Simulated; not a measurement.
# Te2Ru: properties at the relaxed cell

Aim: for Te2Ru, compare with the cell as listed.

Computed with an electronic-structure code (DFT PBE, scalar-relativistic, plane waves, PAW, unless a step's input says otherwise).

1 further run of the same task is left out (set aside as unsound or not needed).

### Step 1. The system as given

Symmetry: Pa-3, No. 205, cubic system. Conventional cell: a = 6.465 Å, b = 6.465 Å, c = 6.465 Å, α = 90.00°, β = 90.00°, γ = 90.00°. Around Te (site symmetry 3) lie 3 Ru at 2.68 Å and 1 Te at 2.86 Å. Ru (site symmetry -3) is surrounded by 6 Te at 2.68 Å.

Coordinates:

```cif
data_structure
_symmetry_space_group_name_H-M 'Pa-3'
_symmetry_Int_Tables_number 205
_cell_length_a 6.4645
_cell_length_b 6.4645
_cell_length_c 6.4645
_cell_angle_alpha 90.000
_cell_angle_beta 90.000
_cell_angle_gamma 90.000
_cell_volume 270.15
loop_
_atom_site_label
_atom_site_type_symbol
_atom_site_symmetry_multiplicity
_atom_site_Wyckoff_symbol
_atom_site_fract_x
_atom_site_fract_y
_atom_site_fract_z
_atom_site_occupancy
Te1 Te 8 c 0.37241 0.37241 0.37241 1
Ru1 Ru 4 a 0.00000 0.00000 0.00000 1
```

It is the result of an earlier relaxation at this level (volume 22.51 Å³/atom; gap on the mesh: none (metal)).

### Step 2. Back to the database's cell

input.yaml

```yaml
crystal:
  lattice:
    - [6.36, 0.0, 0.0]
    - [0.0, 6.36, 0.0]
    - [0.0, 0.0, 6.36]
  atoms:
    - { symbol: Te, position: [0.384, 0.384, 0.384] }
    - { symbol: Te, position: [0.116, 0.616, 0.884] }
    - { symbol: Te, position: [0.884, 0.116, 0.616] }
    - { symbol: Te, position: [0.616, 0.884, 0.116] }
    - { symbol: Te, position: [0.616, 0.616, 0.616] }
    - { symbol: Te, position: [0.884, 0.384, 0.116] }
    - { symbol: Te, position: [0.116, 0.884, 0.384] }
    - { symbol: Te, position: [0.384, 0.116, 0.884] }
    - { symbol: Ru, position: [0.0, 0.0, 0.0] }
    - { symbol: Ru, position: [0.5, 0.0, 0.5] }
    - { symbol: Ru, position: [0.5, 0.5, 0.0] }
    - { symbol: Ru, position: [0.0, 0.5, 0.5] }
basis:
  ecutwfc: 420
kpoints:
  mp_grid: { grid: [6, 6, 6] }
hamiltonian:
  xc: pbe
scf:
  occupations: { method: gaussian, width: 0.1 }
output:
  forces: true
  stress: true
  eigenvalues: true
  populations: true
```

Started as:

```bash
$ dft run input.yaml --threads 2 --pin off --max-ram 5120MiB --backend cpu --events-out ev --progress --plain --runs-dir out
```

Standard output, cut to the lines that bear on the results:

```text
Warning: RAYON_NUM_THREADS=2 ignored (pool sized by the plan → 2); use --threads N
[...]
Pseudopotentials: kind: paw
Pseudopotential: Te, paw, valence charge 16, recommended cutoff 420 eV (normal), Te.paw
Pseudopotential: Ru, paw, valence charge 16, recommended cutoff 420 eV (normal), Ru.paw
Functional definition: PBE
[...]
Crystal: 12 atoms, lattice volume = 257.259 Å³
Basis set: ecut = 420 eV, 4945 PW (Γ), exchange–correlation on 90×90×90 points (8 copies of the dense FFT grid, shifted against one another)
Bands: 116, of which v1, the nominal top of the filled ones, is band 96 counted from 1 (95 counted from 0)
Symmetry: 24 space group operations
Space group: Pa-3 (ITA 205), of the structure as read, at distance tolerance 6.4e-5 Å
k-points: 24 of 216
[...]
SCF iter   1: F=—  HF=-79356.474771 eV  |F-HF|=—  |Δ(HF+E_count)|=         —  Δρ=1.64e-3  dr2=2.22e-3  ethr=1.77e-3  ⟨swp⟩=6.2  Hψ=10689  notcnv=0  defer=52
[...]
SCF iter   6: F=-79356.478294 eV  HF=-79356.478294 eV  |F-HF|=6.16e-9  |Δ(HF+E_count)|=   3.23e-7  Δρ=3.24e-6  dr2=2.85e-8  ethr=5.21e-11  ⟨swp⟩=9.6  Hψ=16209  notcnv=0
[...]
SCF converged after 6 iterations
Free energy (F): -79356.478294 eV
[...]
E sigma→0 (E₀):  -79356.478294 eV
Fermi energy:    15.198094 eV
[...]
--- Forces (eV/Å), atoms counted from 1 ---
  atom   1  Te    -1.75106996    -1.75106996    -1.75106996
  atom   2  Te     1.75106996     1.75106996    -1.75106996
  atom   3  Te    -1.75106996     1.75106996     1.75106996
  atom   4  Te     1.75106996    -1.75106996     1.75106996
  atom   5  Te     1.75106996     1.75106996     1.75106996
  atom   6  Te    -1.75106996    -1.75106996     1.75106996
  atom   7  Te     1.75106996    -1.75106996    -1.75106996
  atom   8  Te    -1.75106996     1.75106996    -1.75106996
[...]
--- Stress (GPa, compression-positive) ---
        8.988724       0.000000       0.000000
        0.000000       8.988724       0.000000
        0.000000       0.000000       8.988724
  P = ⅓ Tr σ = 8.9887 GPa (89.887 kbar)
--- Band table (eV; the first three rows and the last of 24) ---
[...]
--- Löwdin populations: 12 sites ---
  site symbol       q [e]
     0     Te     15.7210
     1     Te     15.7210
     2     Te     15.7210
     3     Te     15.7210
     4     Te     15.7210
     5     Te     15.7210
     6     Te     15.7210
     7     Te     15.7210
     8     Ru     16.2764
     9     Ru     16.2764
    10     Ru     16.2764
    11     Ru     16.2764
  spilling = 0.005869 (of n_electrons = 192.000000)
```

Run time: 29 s. Hardware: 2 threads of Arm Neoverse V1, shared host; peak memory 0.9 GiB.

By site:

```tsv
atom	Löwdin electrons
Te1	15.72
Te2	15.72
Te3	15.72
Te4	15.72
Te5	15.72
Te6	15.72
Te7	15.72
Te8	15.72
Ru9	16.28
Ru10	16.28
Ru11	16.28
Ru12	16.28
```

The Löwdin counts miss 1.13 of the 192 electrons, which the atomic orbitals do not span, so they are no charges.

### Step 3. Atoms relaxed in the listed cell

input.yaml: that of step 2 with these lines changed.

```diff
@@ -30,2 +30,5 @@
   eigenvalues: true
-  populations: true
+relax:
+  adjacent_minimum: "off"
+  f_tol: 0.01
+  max_steps: 40
```

Started as:

```bash
$ dft run input.yaml --threads 2 --pin off --max-ram 5120MiB --backend cpu --events-out ev --progress --plain --runs-dir out
```

Standard output, cut to the lines that bear on the results:

```text
[...]
relax step   4: F+E_penalty+E_count = -79357.84102560 eV  Δ(F+E_penalty+E_count) = -1.992e-1 eV  max|allowed force component| = 4.411e-3 eV/Å  Δτ_max = 0.0633 Å  (6 SCF iters, accepted)
SCF converged after 6 iterations
Free energy (F): -79357.841026 eV
[...]
E sigma→0 (E₀):  -79357.840188 eV
Entropy (-TS):   -0.001674 eV (-0.140 meV/atom)
Fermi energy:    14.818733 eV
[...]
--- Forces (eV/Å), atoms counted from 1 ---
  atom   1  Te     0.00441112     0.00441112     0.00441112
  atom   2  Te    -0.00441112    -0.00441112     0.00441112
  atom   3  Te     0.00441112    -0.00441112    -0.00441112
  atom   4  Te    -0.00441112     0.00441112    -0.00441112
  atom   5  Te    -0.00441112    -0.00441112    -0.00441112
  atom   6  Te     0.00441112     0.00441112    -0.00441112
  atom   7  Te    -0.00441112     0.00441112     0.00441112
[...]
  atoms:
    - { symbol: Te, position: [0.37204469202634854, 0.37204469202634854, 0.37204469202634854] }
    - { symbol: Te, position: [0.12795530797365148, 0.6279553079736515, 0.8720446920263485] }
    - { symbol: Te, position: [0.8720446920263485, 0.12795530797365148, 0.6279553079736515] }
    - { symbol: Te, position: [0.6279553079736515, 0.8720446920263485, 0.12795530797365148] }
    - { symbol: Te, position: [0.6279553079736515, 0.6279553079736515, 0.6279553079736515] }
    - { symbol: Te, position: [0.8720446920263485, 0.37204469202634854, 0.12795530797365148] }
    - { symbol: Te, position: [0.12795530797365148, 0.8720446920263485, 0.37204469202634854] }
    - { symbol: Te, position: [0.37204469202634854, 0.12795530797365148, 0.8720446920263485] }
    - { symbol: Ru, position: [-4.545921058639429e-19, -5.455105270367319e-19, 1.8183684234557728e-19] }
    - { symbol: Ru, position: [0.5, -5.455105270367319e-19, 0.5] }
    - { symbol: Ru, position: [0.5, 0.5, 1.8183684234557733e-19] }
    - { symbol: Ru, position: [-4.545921058639431e-19, 0.5, 0.5] }
```

Wall time 98 s (2 threads of Arm Neoverse V1, shared host); peak memory 0.94 GiB.

### Step 4. Variant: lower_state_search off

input.yaml

```yaml
crystal:
  lattice:
    - [6.36, 0.0, 0.0]
    - [0.0, 6.36, 0.0]
    - [0.0, 0.0, 6.36]
  atoms:
    - { symbol: Te, position: [0.372044692, 0.372044692, 0.372044692] }
    - { symbol: Te, position: [0.127955308, 0.627955308, 0.872044692] }
    - { symbol: Te, position: [0.872044692, 0.127955308, 0.627955308] }
    - { symbol: Te, position: [0.627955308, 0.872044692, 0.127955308] }
    - { symbol: Te, position: [0.627955308, 0.627955308, 0.627955308] }
    - { symbol: Te, position: [0.872044692, 0.372044692, 0.127955308] }
    - { symbol: Te, position: [0.127955308, 0.872044692, 0.372044692] }
    - { symbol: Te, position: [0.372044692, 0.127955308, 0.872044692] }
    - { symbol: Ru, position: [0.0, 0.0, 0.0] }
    - { symbol: Ru, position: [0.5, 0.0, 0.5] }
    - { symbol: Ru, position: [0.5, 0.5, 0.0] }
    - { symbol: Ru, position: [0.0, 0.5, 0.5] }
basis:
  ecutwfc: 420
kpoints:
  mp_grid: { grid: [6, 6, 6] }
hamiltonian:
  xc: pbe
scf:
  occupations: { method: gaussian, width: 0.1 }
  lower_state_search: "off"
output:
  forces: true
  eigenvalues: true
  stress: true
```

Started as:

```bash
$ dft run input.yaml --threads 2 --pin off --max-ram 5120MiB --backend cpu --events-out ev --progress --plain --runs-dir out
```

Standard output, cut to the lines that bear on the results:

```text
Warning: RAYON_NUM_THREADS=2 ignored (pool sized by the plan → 2); use --threads N
[...]
Pseudopotentials: kind: paw
Pseudopotential: Te, paw, valence charge 16, recommended cutoff 420 eV (normal), Te.paw
Pseudopotential: Ru, paw, valence charge 16, recommended cutoff 420 eV (normal), Ru.paw
Functional definition: PBE
[...]
Crystal: 12 atoms, lattice volume = 257.259 Å³
Basis set: ecut = 420 eV, 4945 PW (Γ), exchange–correlation on 90×90×90 points (8 copies of the dense FFT grid, shifted against one another)
Bands: 116, of which v1, the nominal top of the filled ones, is band 96 counted from 1 (95 counted from 0)
Symmetry: 24 space group operations
Space group: Pa-3 (ITA 205), of the structure as read, at distance tolerance 6.4e-5 Å
k-points: 24 of 216
[...]
SCF iter   1: F=—  HF=-79357.838961 eV  |F-HF|=—  |Δ(HF+E_count)|=         —  Δρ=1.81e-3  dr2=6.88e-3  ethr=1.77e-3  ⟨swp⟩=6.0  Hψ=10187  notcnv=0  defer=55
[...]
SCF converged after 6 iterations
Free energy (F): -79357.841026 eV
[...]
E sigma→0 (E₀):  -79357.840188 eV
Entropy (-TS):   -0.001674 eV (-0.140 meV/atom)
Fermi energy:    14.818722 eV
[...]
--- Forces (eV/Å), atoms counted from 1 ---
  atom   1  Te     0.00442555     0.00442555     0.00442555
  atom   2  Te    -0.00442555    -0.00442555     0.00442555
  atom   3  Te     0.00442555    -0.00442555    -0.00442555
  atom   4  Te    -0.00442555     0.00442555    -0.00442555
  atom   5  Te    -0.00442555    -0.00442555    -0.00442555
  atom   6  Te     0.00442555     0.00442555    -0.00442555
  atom   7  Te    -0.00442555     0.00442555     0.00442555
  atom   8  Te     0.00442555    -0.00442555     0.00442555
[...]
--- Stress (GPa, compression-positive) ---
        6.267886       0.000000       0.000000
        0.000000       6.267886       0.000000
        0.000000       0.000000       6.267886
  P = ⅓ Tr σ = 6.2679 GPa (62.679 kbar)
--- Band table (eV; the first three rows and the last of 24) ---
[...]
```

Wall time 18 s (2 threads of Arm Neoverse V1, shared host); peak memory 0.92 GiB.

```tsv
run	ending	energy change	pressure (GPa)	gap (eV)	force (eV/Å)	cycles	time
step 3	converged	0	6.3	0.00	0.01	-	98 s
variant	converged	0.0 meV/atom	6.3	0.00	0.01	6	18 s
```

The changed input (search for lower states) leaves the energy the same to the digits printed.

### Step 5. Outcome

| quantity | value |
| --- | --- |
| listed cell | 133.5 meV/atom above the relaxed cell, 9.0 GPa, gap 1.00 eV |
| listed cell, atoms relaxed | 20.0 meV/atom above the relaxed cell, 6.3 GPa, gap none (metal) |
| step 4, run with lower_state_search off (against step 3) | 0.0 meV/atom |

**Reading.** These runs have no spin-orbit coupling; with Te it would split and shift bands.

These are semilocal Kohn-Sham gaps, which aren't the measured quantity. Such gaps usually fall short of the measured ones; spin-orbit coupling, left out here, narrows gaps with Te, so the two errors partly cancel. Counted by bands, a gap of 0.09 eV stays open on the mesh in one run that reads as metallic: the smearing reaches across it.
